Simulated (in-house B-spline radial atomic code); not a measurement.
# Hg⁵⁺: a fraction of an electron removed from 5d

How does the ωB97X energy of Hg⁵⁺ change when part of an electron is removed from 5d?

Method: scalar-relativistic (spin-free one-electron X2C) wB97X, spin-polarised, spherical fractional occupations, Fermi nucleus, basis-set limit. Code: in-house B-spline radial atomic code version 1.

**Experimental background.**

From NIST Atomic Spectra Database: ionisation energy of Hg⁵⁺ 76.6 ± 0.5 eV.

How close the calculation comes is told below.

### 1 Starting point

* element: mercury (Z = 80)
* charge: +5
* electrons: 75
* configuration: [Xe] 4f14 5d7
* Hamiltonian: scalar-relativistic (X2C)
* nucleus: Fermi, rms radius 5.465 fm

The outer shells:

[Xe] 4f14 5d7
```
[Xe] core
4f [↑↓][↑↓][↑↓][↑↓][↑↓][↑↓][↑↓]
5d [↑↓][↑↓][↑ ][↑ ][↑ ]
```

Where spins are not typed, each open shell is filled with up spins first.

### 2 The start, at fraction 0

Input settings:

```ini
Z = 80
electrons = 75.0
configuration = [Xe] 4f14 5d7
hamiltonian = x2c
method = wb97x
spin_polarised = True
nucleus = fermi
rms_radius = 5.4648
mass_number = 202
atomic_mass = 201.970643604
speed_of_light = 137.035999084
```

Main fields of the result record, rounded:

```text
status: converged
scf [iteration, energy, orbital gradient]:
  - [1, -19616.2073135, 0.719]
  - [2, -19619.6609182, 0.208]
  - [3, -19620.3501691, 0.0454]
  - [4, -19620.3871348, 0.0167]
  - [5, -19620.3927073, 0.00517]
  - [6, -19620.3931831, 0.000286]
  - [7, -19620.3931843, 0.000175]
  - [8, -19620.3931847, 4.37e-05]
  - [9, -19620.3931848, 4.26e-06]
  - [10, -19620.3931848, 5.13e-07]
energy [hartree]: {"total": -19620.3931848, "kinetic": 22646.9705927, "nuclear": -49339.0202689, "coulomb": 7448.54163999, "exact_exchange": -68.7738473787, "xc": -308.111301263}
orbitals [hartree, bohr; first row names the columns]:
  - ["name", "occ", "eps", "<r>", "<r^2>", "<1/r>", "r_max"]
  - ["1s up", 1.0, -3051.5603, 0.015737, 0.00035028, 108.73, 0.0092276]
  - ["1s down", 1.0, -3051.5606, 0.015737, 0.00035028, 108.73, 0.0092276]
  - ["2s up", 1.0, -543.89985, 0.069049, 0.0057102, 25.574, 0.058955]
  - ["2s down", 1.0, -543.88681, 0.069048, 0.0057101, 25.575, 0.058955]
  - ["2p up", 3.0, -471.58575, 0.062636, 0.0048147, 20.627, 0.048385]
  - ["2p down", 3.0, -471.57444, 0.062635, 0.0048146, 20.627, 0.048384]
  - ["3s up", 1.0, -131.54954, 0.18006, 0.037231, 9.1684, 0.16689]
  - ["3s down", 1.0, -131.54461, 0.18006, 0.037229, 9.1686, 0.16689]
  - ["3p up", 3.0, -110.48438, 0.18122, 0.038201, 7.8661, 0.16599]
  - ["3p down", 3.0, -110.47874, 0.18122, 0.038198, 7.8662, 0.166]
  - ["3d up", 5.0, -87.303887, 0.16497, 0.031873, 7.2686, 0.13539]
  - ["3d down", 5.0, -87.293362, 0.16498, 0.031875, 7.2683, 0.1354]
  - ["4s up", 1.0, -31.231952, 0.39917, 0.18001, 3.822, 0.37631]
  - ["4s down", 1.0, -31.220009, 0.39924, 0.18006, 3.8208, 0.37635]
  - ["4p up", 3.0, -24.262322, 0.42419, 0.20467, 3.3303, 0.39535]
  - ["4p down", 3.0, -24.251646, 0.42424, 0.2047, 3.3293, 0.39542]
  - ["4d up", 5.0, -15.711419, 0.44874, 0.23269, 2.9554, 0.40328]
  - ["4d down", 5.0, -15.697796, 0.44874, 0.23262, 2.9546, 0.40342]
  - ["5s up", 1.0, -7.1190143, 0.90001, 0.9067, 1.5415, 0.83044]
  - ["5s down", 1.0, -7.0255759, 0.8959, 0.89901, 1.5524, 0.82707]
  - ["5p up", 3.0, -5.1967846, 1.0198, 1.1693, 1.3061, 0.92502]
  - ["5p down", 3.0, -5.07166, 1.0165, 1.1633, 1.3139, 0.92022]
  - ["4f up", 7.0, -6.3367058, 0.4817, 0.27966, 2.5361, 0.36673]
  - ["4f down", 7.0, -6.3212828, 0.48026, 0.27749, 2.5403, 0.36672]
  - ["5d up", 5.0, -2.8931018, 1.2878, 1.8866, 1.0049, 1.1163]
  - ["5d down", 2.0, -2.5799796, 1.3092, 1.9578, 0.9912, 1.1193]
sum_r [bohr^k]: {"-1": 641.2546, "1": 35.16958, "2": 30.63036}
```

It took 1.5 s on 1 thread, shared host.

### 3 0.08 electron removed from 5d

Changes to the settings of step 2:

```diff
@@ -1,4 +1,4 @@
 Z = 80
-electrons = 75.0
-configuration = [Xe] 4f14 5d7
+electrons = 74.92
+configuration = [Xe] 4f14 5d6.92
 hamiltonian = x2c
```

Results of the run:

```text
status: converged
iterations: 10
energy [hartree]: {"total": -19620.1851979, "kinetic": 22646.7746271, "nuclear": -49334.6435338, "coulomb": 7444.52125478, "exact_exchange": -68.7591014302, "xc": -308.07844452}
orbitals [hartree, bohr; first row names the columns]:
  - ["name", "occ", "eps", "<r>"]
  - ["1s up", 1.0, -3051.6152, 0.015737]
  - ["1s down", 1.0, -3051.6155, 0.015737]
  - ["2s up", 1.0, -543.95521, 0.069049]
  - ["2s down", 1.0, -543.94176, 0.069048]
  - ["2p up", 3.0, -471.64109, 0.062636]
  - ["2p down", 3.0, -471.62943, 0.062635]
  - ["3s up", 1.0, -131.60423, 0.18006]
  - ["3s down", 1.0, -131.59915, 0.18006]
  - ["3p up", 3.0, -110.53908, 0.18122]
  - ["3p down", 3.0, -110.53327, 0.18122]
  - ["3d up", 5.0, -87.358746, 0.16497]
  - ["3d down", 5.0, -87.347892, 0.16498]
  - ["4s up", 1.0, -31.286324, 0.39917]
  - ["4s down", 1.0, -31.274009, 0.39924]
  - ["4p up", 3.0, -24.31664, 0.42418]
  - ["4p down", 3.0, -24.305627, 0.42423]
  - ["4d up", 5.0, -15.765731, 0.44873]
  - ["4d down", 5.0, -15.751674, 0.44873]
  - ["5s up", 1.0, -7.1723448, 0.89976]
  - ["5s down", 1.0, -7.0759667, 0.89555]
  - ["5p up", 3.0, -5.2490366, 1.0192]
  - ["5p down", 3.0, -5.120134, 1.0158]
  - ["4f up", 7.0, -6.3909115, 0.48167]
  - ["4f down", 7.0, -6.3749938, 0.48019]
  - ["5d up", 5.0, -2.9417748, 1.2848]
  - ["5d down", 1.92, -2.6197185, 1.3064]
sum_r [bohr^k]: {"-1": 641.1999, "1": 35.03908, "2": 30.39607}
energy_minus_base [hartree]: 0.207986898
```

It took 1.4 s on 1 thread, shared host.

energy_minus_base is the energy less that of the reference run.

### 4 0.2 electron removed from 5d

Changes to the settings of step 3:

```diff
@@ -1,4 +1,4 @@
 Z = 80
-electrons = 74.92
-configuration = [Xe] 4f14 5d6.92
+electrons = 74.8
+configuration = [Xe] 4f14 5d6.8
 hamiltonian = x2c
```

Results of the run:

```text
status: converged
iterations: 10
energy [hartree]: {"total": -19619.8672415, "kinetic": 22646.47445, "nuclear": -49328.04041, "coulomb": 7438.46549222, "exact_exchange": -68.7378011569, "xc": -308.02897267}
orbitals [hartree, bohr; first row names the columns]:
  - ["name", "occ", "eps", "<r>"]
  - ["1s up", 1.0, -3051.6981, 0.015737]
  - ["1s down", 1.0, -3051.6984, 0.015737]
  - ["2s up", 1.0, -544.03873, 0.069049]
  - ["2s down", 1.0, -544.02467, 0.069048]
  - ["2p up", 3.0, -471.72459, 0.062636]
  - ["2p down", 3.0, -471.7124, 0.062635]
  - ["3s up", 1.0, -131.68673, 0.18006]
  - ["3s down", 1.0, -131.68141, 0.18006]
  - ["3p up", 3.0, -110.62159, 0.18122]
  - ["3p down", 3.0, -110.61551, 0.18122]
  - ["3d up", 5.0, -87.441498, 0.16497]
  - ["3d down", 5.0, -87.430146, 0.16498]
  - ["4s up", 1.0, -31.368327, 0.39917]
  - ["4s down", 1.0, -31.355445, 0.39924]
  - ["4p up", 3.0, -24.398559, 0.42418]
  - ["4p down", 3.0, -24.387035, 0.42423]
  - ["4d up", 5.0, -15.847638, 0.44872]
  - ["4d down", 5.0, -15.832924, 0.44872]
  - ["5s up", 1.0, -7.2527195, 0.89938]
  - ["5s down", 1.0, -7.1518883, 0.89502]
  - ["5p up", 3.0, -5.3277662, 1.0182]
  - ["5p down", 3.0, -5.1931585, 1.0148]
  - ["4f up", 7.0, -6.4726558, 0.48163]
  - ["4f down", 7.0, -6.4559858, 0.48007]
  - ["5d up", 5.0, -3.0151174, 1.2803]
  - ["5d down", 1.8, -2.6796086, 1.3023]
sum_r [bohr^k]: {"-1": 641.1174, "1": 34.84446, "2": 30.04886}
energy_minus_base [hartree]: 0.525943246
```

Wall time 1.4 s (1 thread, shared host).

### 5 0.29 electron removed from 5d

Changes to the settings of step 4:

```diff
@@ -1,4 +1,4 @@
 Z = 80
-electrons = 74.8
-configuration = [Xe] 4f14 5d6.8
+electrons = 74.71
+configuration = [Xe] 4f14 5d6.71
 hamiltonian = x2c
```

Results of the run:

```text
status: converged
iterations: 10
energy [hartree]: {"total": -19619.624047, "kinetic": 22646.2443922, "nuclear": -49323.0583516, "coulomb": 7433.90411546, "exact_exchange": -68.7224744286, "xc": -307.991728627}
orbitals [hartree, bohr; first row names the columns]:
  - ["name", "occ", "eps", "<r>"]
  - ["1s up", 1.0, -3051.7606, 0.015737]
  - ["1s down", 1.0, -3051.7609, 0.015737]
  - ["2s up", 1.0, -544.10175, 0.069049]
  - ["2s down", 1.0, -544.08722, 0.069048]
  - ["2p up", 3.0, -471.7876, 0.062636]
  - ["2p down", 3.0, -471.77499, 0.062635]
  - ["3s up", 1.0, -131.74896, 0.18006]
  - ["3s down", 1.0, -131.74346, 0.18006]
  - ["3p up", 3.0, -110.68383, 0.18122]
  - ["3p down", 3.0, -110.67755, 0.18122]
  - ["3d up", 5.0, -87.503925, 0.16497]
  - ["3d down", 5.0, -87.492195, 0.16498]
  - ["4s up", 1.0, -31.430176, 0.39916]
  - ["4s down", 1.0, -31.416865, 0.39924]
  - ["4p up", 3.0, -24.460344, 0.42417]
  - ["4p down", 3.0, -24.448431, 0.42423]
  - ["4d up", 5.0, -15.909413, 0.44872]
  - ["4d down", 5.0, -15.894198, 0.44871]
  - ["5s up", 1.0, -7.3132956, 0.89909]
  - ["5s down", 1.0, -7.2090908, 0.89463]
  - ["5p up", 3.0, -5.3870872, 1.0175]
  - ["5p down", 3.0, -5.2481716, 1.014]
  - ["4f up", 7.0, -6.534304, 0.48159]
  - ["4f down", 7.0, -6.5170616, 0.47999]
  - ["5d up", 5.0, -3.070384, 1.2771]
  - ["5d down", 1.71, -2.7247456, 1.2992]
sum_r [bohr^k]: {"-1": 641.0552, "1": 34.69937, "2": 29.79171}
energy_minus_base [hartree]: 0.769137817
```

It took 1.4 s on 1 thread, shared host.

### 6 0.46 electron removed from 5d

Changes to the settings of step 5:

```diff
@@ -1,4 +1,4 @@
 Z = 80
-electrons = 74.71
-configuration = [Xe] 4f14 5d6.71
+electrons = 74.54
+configuration = [Xe] 4f14 5d6.54
 hamiltonian = x2c
```

Results of the run:

```text
status: converged
iterations: 10
energy [hartree]: {"total": -19619.1535597, "kinetic": 22645.7982644, "nuclear": -49313.5789882, "coulomb": 7425.24328818, "exact_exchange": -68.6950518644, "xc": -307.921072237}
orbitals [hartree, bohr; first row names the columns]:
  - ["name", "occ", "eps", "<r>"]
  - ["1s up", 1.0, -3051.8795, 0.015737]
  - ["1s down", 1.0, -3051.8798, 0.015737]
  - ["2s up", 1.0, -544.22167, 0.069049]
  - ["2s down", 1.0, -544.20625, 0.069048]
  - ["2p up", 3.0, -471.90748, 0.062636]
  - ["2p down", 3.0, -471.8941, 0.062635]
  - ["3s up", 1.0, -131.86734, 0.18006]
  - ["3s down", 1.0, -131.8615, 0.18006]
  - ["3p up", 3.0, -110.80223, 0.18122]
  - ["3p down", 3.0, -110.79556, 0.18122]
  - ["3d up", 5.0, -87.622681, 0.16497]
  - ["3d down", 5.0, -87.610229, 0.16498]
  - ["4s up", 1.0, -31.547803, 0.39916]
  - ["4s down", 1.0, -31.533669, 0.39924]
  - ["4p up", 3.0, -24.577846, 0.42417]
  - ["4p down", 3.0, -24.565188, 0.42422]
  - ["4d up", 5.0, -16.026894, 0.4487]
  - ["4d down", 5.0, -16.010716, 0.44869]
  - ["5s up", 1.0, -7.4283969, 0.89854]
  - ["5s down", 1.0, -7.3177429, 0.89387]
  - ["5p up", 3.0, -5.4997684, 1.0161]
  - ["5p down", 3.0, -5.352651, 1.0124]
  - ["4f up", 7.0, -6.6515362, 0.48152]
  - ["4f down", 7.0, -6.6331931, 0.47983]
  - ["5d up", 5.0, -3.1753746, 1.271]
  - ["5d down", 1.54, -2.8105081, 1.2935]
sum_r [bohr^k]: {"-1": 640.9367, "1": 34.42731, "2": 29.31334}
energy_minus_base [hartree]: 1.23962513
```

Run time: 1.4 s. Hardware: 1 thread, shared host.

### 7 0.5 electron removed from 5d

Changes to the settings of step 6:

```diff
@@ -1,4 +1,4 @@
 Z = 80
-electrons = 74.54
-configuration = [Xe] 4f14 5d6.54
+electrons = 74.5
+configuration = [Xe] 4f14 5d6.5
 hamiltonian = x2c
```

Results of the run:

```text
status: converged
iterations: 10
energy [hartree]: {"total": -19619.0407339, "kinetic": 22645.6910859, "nuclear": -49311.3355739, "coulomb": 7423.19703779, "exact_exchange": -68.6888915432, "xc": -307.904392151}
orbitals [hartree, bohr; first row names the columns]:
  - ["name", "occ", "eps", "<r>"]
  - ["1s up", 1.0, -3051.9077, 0.015737]
  - ["1s down", 1.0, -3051.908, 0.015737]
  - ["2s up", 1.0, -544.25005, 0.069049]
  - ["2s down", 1.0, -544.23441, 0.069048]
  - ["2p up", 3.0, -471.93586, 0.062636]
  - ["2p down", 3.0, -471.92229, 0.062635]
  - ["3s up", 1.0, -131.89535, 0.18006]
  - ["3s down", 1.0, -131.88942, 0.18006]
  - ["3p up", 3.0, -110.83025, 0.18122]
  - ["3p down", 3.0, -110.82348, 0.18122]
  - ["3d up", 5.0, -87.650782, 0.16497]
  - ["3d down", 5.0, -87.638158, 0.16498]
  - ["4s up", 1.0, -31.575631, 0.39916]
  - ["4s down", 1.0, -31.561301, 0.39924]
  - ["4p up", 3.0, -24.605644, 0.42416]
  - ["4p down", 3.0, -24.592808, 0.42422]
  - ["4d up", 5.0, -16.054686, 0.4487]
  - ["4d down", 5.0, -16.038278, 0.44869]
  - ["5s up", 1.0, -7.4556073, 0.89841]
  - ["5s down", 1.0, -7.3434216, 0.89369]
  - ["5p up", 3.0, -5.5264, 1.0157]
  - ["5p down", 3.0, -5.377341, 1.0121]
  - ["4f up", 7.0, -6.6792682, 0.4815]
  - ["4f down", 7.0, -6.6606623, 0.47979]
  - ["5d up", 5.0, -3.2001907, 1.2696]
  - ["5d down", 1.5, -2.8307818, 1.2922]
sum_r [bohr^k]: {"-1": 640.9087, "1": 34.36367, "2": 29.20215}
energy_minus_base [hartree]: 1.35245086
```

Run time: 1.3 s. Hardware: 1 thread, shared host.

(Continued in part 2 of 2.)
